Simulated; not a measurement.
# Sr2MgMoO6 and its Mg-free host: average intercalation voltage from a Python script

Wanted for Sr2MgMoO6 and its Mg-free host: an average intercalation voltage.

Computed with an electronic-structure code, driven from Python. Level of theory: DFT PBEsol, plane waves, PAW.

**Experimental background.**

Magnesium, hexagonal close-packed (P6₃/mmc)

Q: What is the spacing of the hexagonal planes?
A: STEM fringes in the Mg layers of a Mg/Co multilayer give c/2 = 0.26 ± 0.01 nm, matching bulk Mg [3]. This agrees with the hexagonal close-packed structure but is too coarse to test a computed c.

Q: How stiff is it?
A: Nanoindentation of a diamond-polished polycrystal gives a Young modulus of 38 ± 2 GPa [2], below the usual 45 GPa or so.

Q: How well does it conduct?
A: At room temperature, a film on glass has a resistivity of 5.69 ± 0.06 μΩ cm, above the usual 4.4 μΩ cm or so, probably because of surface oxide or impurities [1]. Phonons and defects supply all of this, so a static, perfect crystal would show none.

Q: What do core-level spectra show?
A: XPS of an argon-sputtered film puts Mg 2p at 48.7 eV [6], a doubtful value about 1 eV below the usual one. In ball-milled Mg(B₃H₈)₂–MgH₂, a small, broad X-ray absorption peak near 1300 eV is assigned to metallic Mg at the surface [5].

Q: How does its deposition compare with sodium's?
A: In tetrahydrofuran, cyclic voltammetry places Mg deposition 0.57 V above that of Na [4], which is not a difference of standard potentials.

Sources

[1] "The highly tunable Mg-Ni-H switchable mirror system" (2005, arXiv:cond-mat/0503147)
[2] "Enhancing Magnesium Bioactivity for Biomedical Applications: Effects of Laser Texturing and Sandblasting on Surface Properties" (2024, doi:10.3390/ma17204978)
[3] "Investigation of the thermal stability of Mg/Co periodic multilayers for EUV applications" (2011, arXiv:1112.1292)
[4] "Magnesium-Sodium Hybrid Battery With High Voltage, Capacity and Cyclability" (2018, doi:10.3389/fchem.2018.00611)
[5] "Thermal Conversion of Unsolvated Mg(B3H8)2 to BH4– in the Presence of MgH2" (2021, doi:10.1021/acsaem.1c00159)
[6] "Destabilized Passivation Layer on Magnesium-Based Intermetallics as Potential Anode Active Materials for Magnesium Ion Batteries" (2019, doi:10.3389/fchem.2019.00007)

Compared below:

From “Thermoelastic equation of state and melting of Mg metal at high pressure and high temperature”, 2019, arxiv:1909.00645, for a powder of Mg at 300 K: lattice constant a 3.209 ± 0.002 Å; lattice constant c 5.211 ± 0.003 Å.

The results are compared with them further down.

## Step 1: Starting point

Sr2MgMoO6 Fm-3m: Symmetry: Fm-3m, No. 225, cubic system. The conventional cell has a = 8.003 Å, b = 8.003 Å, c = 8.003 Å, α = 90.00°, β = 90.00°, γ = 90.00°. Sr (site symmetry -43m) is surrounded by 12 O at 2.83 Å. Mg (site symmetry m-3m) has 6 O at 2.06 Å as nearest neighbours. Mo (site symmetry m-3m) is surrounded by 6 O at 1.94 Å. Only part of the 4 independent sites is listed.

Mg P6_3/mmc: Symmetry: P6_3/mmc, No. 194, hexagonal system. Conventional cell: a = 3.209 Å, b = 3.209 Å, c = 5.210 Å, α = 90.00°, β = 90.00°, γ = 120.00°. Around Mg (site symmetry -6m2) lie 12 Mg at 3.20 to 3.21 Å.

Sr2MoO6 Fm-3m: It takes space group Fm-3m (No. 225, cubic). Conventional cell: a = 8.003 Å, b = 8.003 Å, c = 8.003 Å, α = 90.00°, β = 90.00°, γ = 90.00°. Sr (site symmetry -43m) has 12 O at 2.83 Å as nearest neighbours. Around Mo (site symmetry m-3m) lie 6 O at 1.94 Å. Around O (site symmetry 4mm) lie 1 Mo at 1.94 Å.

The script reads sr2mgmoo6_sr2mgmoo6.vasp:

```text
Sr2MgMoO6
1.0
   0.00000000    4.00150200    4.00150200
   4.00150200    0.00000000    4.00150200
   4.00150200    4.00150200    0.00000000
Sr Mg Mo O
2 1 1 6
Direct
   0.25000000    0.25000000    0.25000000
   0.75000000    0.75000000    0.75000000
   0.50000000    0.50000000    0.50000000
   0.00000000    0.00000000    0.00000000
   0.75725600    0.24274400    0.24274400
   0.24274400    0.75725600    0.75725600
   0.24274400    0.75725600    0.24274400
   0.75725600    0.24274400    0.75725600
   0.24274400    0.24274400    0.75725600
   0.75725600    0.75725600    0.24274400
```

Input file sr2mgmoo6_mg.extxyz:

```xyz
2
Lattice="3.2093 0.0 0.0 -1.60465 2.77933533 0.0 0.0 0.0 5.2103" Properties=species:S:1:pos:R:3 pbc="T T T"
Mg   -0.00000000    1.85289022    1.30257500
Mg    1.60465000    0.92644511    3.90772500
```

## Step 2: Script

sr2mgmoo6_voltage.py reads:

```python
"""Average voltage of Sr2MoO6 against Mg metal, after relaxing cells and atoms."""

from collections import Counter
import warnings

import dft as az
from ase.io import read
import numpy as np


def run_phase(name, crystal):
    calc = (
        crystal.calculation()
        .functional("pbesol")
        .basis(530)  # plane waves up to this kinetic energy
        .accuracy("low")  # preset for grids and thresholds
        .kpoints(spacing=0.39)  # sampling of the Brillouin zone
        .occupations("fermi_dirac", width=0.05)
        .band_table()  # levels at the mesh points
    )
    calc = calc.relax(force_tolerance=0.02, max_steps=40, cell=True)
    return calc.run(threads=1, pin="off")


def counts(outcome):
    return Counter(site.symbol for site in outcome.lattice.sites)


def gap_ev(outcome):
    # nan where the run reports no band edges: a metal, overlapping bands, or a gap that is small against the smearing
    edges = outcome.report.get("band_edges_ev")
    return edges[1] - edges[0] if edges else float("nan")

warnings.simplefilter("ignore", az.DeckWarning)

phases = {}
atoms = read("sr2mgmoo6_sr2mgmoo6.vasp", format="vasp")
sr2mgmoo6 = az.Crystal.from_ase(atoms)
phases["Sr2MgMoO6"] = sr2mgmoo6
mg = az.Crystal.from_extxyz("sr2mgmoo6_mg.extxyz")
phases["Mg"] = mg
# the host keeps the framework and loses every mobile ion
host = phases["Sr2MgMoO6"].resolved()
for site in phases["Sr2MgMoO6"].resolved().sites:
    if site.symbol == "Mg":
        host = host.vacancy("Mg", at=site.position)
phases["Sr2MoO6"] = host.resolved()

done = {}
for name, crystal in phases.items():
    done[name] = run_phase(name, crystal)
    print(f"{name}: {done[name].report['energy_sigma0_ev']:.4f} eV, {len(done[name].lattice.sites)} atoms")

full, empty, metal = done["Sr2MgMoO6"], done["Sr2MoO6"], done["Mg"]
n = counts(full)["Mg"]
reaction = full.report["energy_sigma0_ev"] - empty.report["energy_sigma0_ev"] - n * metal.report["energy_sigma0_ev"] / len(metal.lattice.sites)
voltage = -reaction / (2 * n)
v_full, v_empty = (abs(np.linalg.det(o.lattice.cell_ang)) for o in (full, empty))
print(f"average voltage {voltage:.3f} V for {n} Mg per cell")
print(f"cell volume {v_empty:.2f} -> {v_full:.2f} A^3 on insertion ({100 * (v_full / v_empty - 1):+.1f} %)")
print("gaps on the mesh (eV): full", round(gap_ev(full), 2), "empty", round(gap_ev(empty), 2))
```

## Step 3: The calls as engine input

The engine receives this input (first run):

```yaml
crystal:
  lattice:
    - [0.0, 4.001502, 4.001502]
    - [4.001502, 0.0, 4.001502]
    - [4.001502, 4.001502, 0.0]
  atoms:
    - { symbol: Sr, position: [0.25, 0.25, 0.25] }
    - { symbol: Sr, position: [0.75, 0.75, 0.75] }
    - { symbol: Mg, position: [0.5, 0.5, 0.5] }
    - { symbol: Mo, position: [0.0, 0.0, 0.0] }
    - { symbol: O, position: [0.757256, 0.242744, 0.242744] }
    - { symbol: O, position: [0.24274399999999996, 0.757256, 0.757256] }
    - { symbol: O, position: [0.242744, 0.757256, 0.242744] }
    - { symbol: O, position: [0.757256, 0.24274399999999996, 0.757256] }
    - { symbol: O, position: [0.242744, 0.242744, 0.757256] }
    - { symbol: O, position: [0.757256, 0.757256, 0.24274399999999996] }
accuracy: low
basis:
  ecutwfc: 530.0
kpoints:
  mp_grid:
    kspacing: 0.39
hamiltonian:
  xc: pbesol
scf:
  occupations:
    method: fermi_dirac
    width: 0.05
relax:
  f_tol: 0.02
  max_steps: 40
  cell: {}
output:
  eigenvalues: true
```

## Step 4: Running it

Command:

```bash
$ python sr2mgmoo6_voltage.py
```

The program printed:

```text
Sr2MgMoO6: -17170.9228 eV, 10 atoms
Mg: -3824.0368 eV, 2 atoms
Sr2MoO6: -15249.5538 eV, 9 atoms
average voltage 4.675 V for 1 Mg per cell
cell volume 118.64 -> 121.92 A^3 on insertion (+2.8 %)
gaps on the mesh (eV): full 2.08 empty nan
```

Wall time 64 s (1 thread of Arm Neoverse V2, shared host); peak memory 0.6 GiB.

## Step 5: What changed from run to run

The engine's inputs for the other runs:

Run 2, against run 1:

```diff
@@ -3,3 +3,3 @@
-    - [0.0, 4.001502, 4.001502]
-    - [4.001502, 0.0, 4.001502]
-    - [4.001502, 4.001502, 0.0]
+    - [3.2093, 0.0, 0.0]
+    - [-1.60465, 2.77933533, 0.0]
+    - [0.0, 0.0, 5.2103]
@@ -7,10 +7,2 @@
-    - { symbol: Sr, position: [0.25, 0.25, 0.25] }
-    - { symbol: Sr, position: [0.75, 0.75, 0.75] }
-    - { symbol: Mg, position: [0.5, 0.5, 0.5] }
-    - { symbol: Mo, position: [0.0, 0.0, 0.0] }
-    - { symbol: O, position: [0.757256, 0.242744, 0.242744] }
-    - { symbol: O, position: [0.24274399999999996, 0.757256, 0.757256] }
-    - { symbol: O, position: [0.242744, 0.757256, 0.242744] }
-    - { symbol: O, position: [0.757256, 0.24274399999999996, 0.757256] }
-    - { symbol: O, position: [0.242744, 0.242744, 0.757256] }
-    - { symbol: O, position: [0.757256, 0.757256, 0.24274399999999996] }
+    - { symbol: Mg, position: [0.3333333333333333, 0.6666666666666666, 0.25] }
+    - { symbol: Mg, position: [0.6666666666666666, 0.3333333333333333, 0.75] }
```

Run 3, against run 1:

```diff
@@ -9 +8,0 @@
-    - { symbol: Mg, position: [0.5, 0.5, 0.5] }
```

## Step 6: Run by run

One row for each of the 3 runs:

| run | system | space group at the end | energy (eV/atom) | final volume (Å³/atom) | pressure (GPa) | gap on the mesh (eV) | SCF cycles in all | CPU time (s) |
| --- | --- | --- | --- | --- | --- | --- | --- | --- |
| 1 | Sr2MgMoO6 (10 atoms) | Fm-3m | -1717.0923 | 12.19 | 0.02 | 2.08 | 33 | 28 |
| 2 | Mg (2 atoms) | P6_3/mmc | -1912.0184 | 22.53 | 0.01 | 0.00 | 18 | 4.7 |
| 3 | Sr2MoO6 (9 atoms) | Fm-3m | -1694.3949 | 13.18 | 0.02 | 0.00 | 41 | 30 |

Energies are extrapolated to zero smearing width, as in the script. Totals carry meaning only in balanced differences at one level of theory.

## Step 7: Path of the relaxation of run 2

Step by step:

| step | energy from step 1 (eV/cell) | largest force component (eV/Å) | pressure (GPa) | volume (Å³) |
| --- | --- | --- | --- | --- |
| 1 | 0.0000 | 0.0000 | -1.07 | 46.47 |
| 2 | -0.0046 | 0.0000 | -0.21 | 45.35 |
| 3 | -0.0048 | 0.0000 | 0.01 | 45.07 |
| 4 | -0.0048 | 0.0000 | 0.01 | 45.06 |
| 5 | -0.0048 | 0.0000 | 0.01 | 45.06 |

Step 1 is the start. Step 5 repeats the geometry before it on a plane-wave basis chosen anew for that cell, so its energy need not be comparable with the rows above.

|  | before | after | change |
| --- | --- | --- | --- |
| a (Å) | 3.209 | 3.172 | -1.2 % |
| b (Å) | 3.209 | 3.172 | -1.2 % |
| c (Å) | 5.210 | 5.171 | -0.8 % |
| volume (Å³/atom) | 23.24 | 22.53 | -3.0 % |
| shortest distance (Å) | 3.197 | 3.168 | -0.9 % |
| space group (0.01 Å) | P6_3/mmc | P6_3/mmc | same |

The run keeps the 24 symmetry operations of the start, so it could not have lowered the symmetry.

## Step 8: Path of the relaxation of run 3

Step by step:

```
step  energy from step 1 (eV/cell)  largest force component (eV/Å)  pressure (GPa)  volume (Å³)
   1                        0.0000                          1.2089           -9.49       128.14
   2                       -0.1323                          0.2304            5.59       109.93
   3                       -0.2940                          0.1306           -0.47       120.51
   4                       -0.3016                          0.0118           -0.24       118.98
   5                       -0.3018                          0.0008            0.01       118.64
   6                       -0.3010                          0.0011            0.02       118.64
```

Step 1 is the start. Step 6 repeats the geometry before it on a plane-wave basis chosen anew for that cell, so its energy need not be comparable with the rows above.

Lengths and angles in the start's conventional setting:

|  | before | after | change |
| --- | --- | --- | --- |
| a (Å) | 8.003 | 7.800 | -2.5 % |
| b (Å) | 8.003 | 7.800 | -2.5 % |
| c (Å) | 8.003 | 7.800 | -2.5 % |
| volume (Å³/atom) | 14.24 | 13.18 | -7.4 % |
| shortest distance (Å) | 1.943 | 1.893 | -2.5 % |
| space group (0.01 Å) | Fm-3m | Fm-3m | same |

Forces and stress were held to the start's 48 operations: a distortion of lower symmetry was not tested.

## Step 9: Summary of results

```
       quantity    value
average voltage  4.675 V
  runs compared        3
```

The voltage is an average between the two end compositions, without entropy or volume terms. The average voltage against Mg metal is 4.675 V for 1 Mg a cell, and insertion changes the volume by +2.8 %. Measured lattice constant a of Mg: 3.209 Å (300 K; powder; quoted in “Thermoelastic equation of state and melting of Mg metal at high pressure and high temperature”, 2019, arxiv:1909.00645). This calculation gives 3.172 Å (-1.1 %). Against the measured lattice constant c of Mg, 5.211 Å (300 K; powder; quoted in “Thermoelastic equation of state and melting of Mg metal at high pressure and high temperature”, 2019, arxiv:1909.00645), the calculated 5.171 Å is off by -0.8 %. 2 values of this kind are on record (5.211 to 5.213 Å); this one was drawn at random, those with a stated uncertainty first. That is the cell relaxed with PBEsol, without thermal expansion or zero-point motion. In run 2, over 3 moves the cell shrank by 3.0 % in volume, and the space group stayed P6_3/mmc. In run 3, over 4 moves the cell shrank by 7.4 % in volume, and the space group stayed Fm-3m. The run is spin-unpolarised. For the metals among these cells the mesh is coarse, so their volumes and pressures are rough. The emptied host keeps the framework's symmetry and may not be a stable phase; the voltage is an average over full removal at zero temperature. Mesh, spin state and self-interaction can shift such a voltage by tenths of a volt. 
